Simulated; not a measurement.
# Ba2ZrS4: one candidate structure, part 2 of 2

Where does Ba2ZrS4 go from the start given, structure listed in a database for this formula (I4/mmm, No. 139)?

DFT PBE, scalar-relativistic, plane waves, PAW.

**4. Changing settings: occupations.method tetrahedron, eigensolver.kind davidson, width left out**

input.yaml

```yaml
crystal:
  lattice:
    - [-2.495892355, 2.495892355, 7.9060955896]
    - [2.495892355, -2.495892355, 7.9060955896]
    - [2.495892355, 2.495892355, -7.9060955896]
  atoms:
    - { symbol: Ba, position: [0.6417348975, 0.6417348975, 0.0] }
    - { symbol: Ba, position: [0.3582651025, 0.3582651025, 0.0] }
    - { symbol: Zr, position: [0.0, 0.0, 0.0] }
    - { symbol: S, position: [0.5, 0.0, 0.5] }
    - { symbol: S, position: [0.0, 0.5, 0.5] }
    - { symbol: S, position: [0.8364530594, 0.8364530594, 0.0] }
    - { symbol: S, position: [0.1635469406, 0.1635469406, 0.0] }
basis:
  ecutwfc: 420
kpoints:
  mp_grid: { grid: [8, 8, 8] }
hamiltonian:
  xc: pbe
scf:
  occupations: { method: tetrahedron }
  eigensolver: { kind: davidson }
output:
  forces: true
  eigenvalues: true
  stress: true
```

Launch:

```
$ dft run input.yaml --threads 1 --pin off --max-ram 2560MiB --backend cpu --events-out ev --progress --plain --runs-dir out
```

What it wrote, cut to the lines that bear on the results:

```text
Warning: output.forces, output.stress, relax.cell or npt_langevin: where a Kohn–Sham band that disperses or a degenerate level is filled in part under the method tetrahedron, the forces or the stress that this run publishes need not agree with its energy (scf.occupations.method in the [...]
Warning: RAYON_NUM_THREADS=1 ignored (pool sized by the plan → 1); use --threads N
[...]
Pseudopotentials: kind: paw
Pseudopotential: Ba, paw, valence charge 10, recommended cutoff 420 eV (normal), Ba.paw
Pseudopotential: Zr, paw, valence charge 12, recommended cutoff 420 eV (normal), Zr.paw
Pseudopotential: S, paw, valence charge 6, recommended cutoff 420 eV (normal), S.paw
Functional definition: PBE
[...]
davidson cushion auto → on  (no smearing: the cushion is to keep the highest requested band from converging to the state above it; pin scf.eigensolver.cushion to override)
Crystal: 7 atoms, lattice volume = 197.003 Å³
[...]
SCF converged after 7 iterations
Stability not checked: this state was not tested for a lower state beside it, because cold or Methfessel-Paxton smearing, or corrected tetrahedra, fill the levels in a way that the test cannot read (fill_not_monotonic; see scf.lower_state_search)
Free energy (F): -19704.756240 eV
[...]
E sigma→0 (E₀):  -19704.756240 eV
Fermi energy:    6.676408 eV
[...]
--- Forces (eV/Å), atoms counted from 1 ---
  atom   1  Ba    -0.00000000     0.00000000    -0.00290829
  atom   2  Ba     0.00000000    -0.00000000     0.00290829
  atom   3  Zr    -0.00000000     0.00000000    -0.00000000
  atom   4  S      0.00000000    -0.00000000     0.00000000
  atom   5  S      0.00000000     0.00000000     0.00000000
  atom   6  S      0.00000000     0.00000000     0.00922571
  atom   7  S     -0.00000000    -0.00000000    -0.00922571
[...]
--- Stress (GPa, compression-positive) ---
        0.029309       0.000000       0.000000
        0.000000       0.029309       0.000000
       -0.000000      -0.000000      -0.047347
  P = ⅓ Tr σ = 0.0038 GPa (0.038 kbar)
--- Band table (eV; the first three rows and the last of 59) ---
[...]
```

Wall time 52 s (1 thread of Arm Neoverse N1, shared host); peak memory 0.58 GiB.

```
    run     ending       energy change  pressure (GPa)  gap (eV)  force (eV/Å)  cycles     time
 step 3  converged                   0             0.0      0.61          0.01       -  4.1 min
variant  converged  0.0 meV/atom (σ→0)             0.0      0.61          0.01       7     52 s
```

The changed input (smearing and solver) leaves the energy the same to the digits printed.

**5. Results**

The summary covers parts 1 to 2. Changes of volume or cell count from the first structure of part 1.

Formation energies count from the elements, computed with the same settings in runs not shown here.

```
                          quantity                                                                       value
               cell (conventional)  a = 4.992 Å, b = 4.992 Å, c = 15.812 Å, α = 90.00°, β = 90.00°, γ = 90.00°
                       space group                                                            I4/mmm (No. 139)
                            volume                                                               28.14 Å³/atom
                   gap on the mesh                                                                     0.61 eV
formation energy from the elements                                                              -1.944 eV/atom
```

**Reading.** The space group stayed I4/mmm, and from the first guess the volume went from 28.24 to 28.14 Å³/atom. With -1.94 eV/atom it lies under the elements, which doesn't yet make it stable against other compounds of them.

These are semilocal Kohn-Sham gaps, which aren't the measured quantity. Such gaps usually fall short of the measured ones.
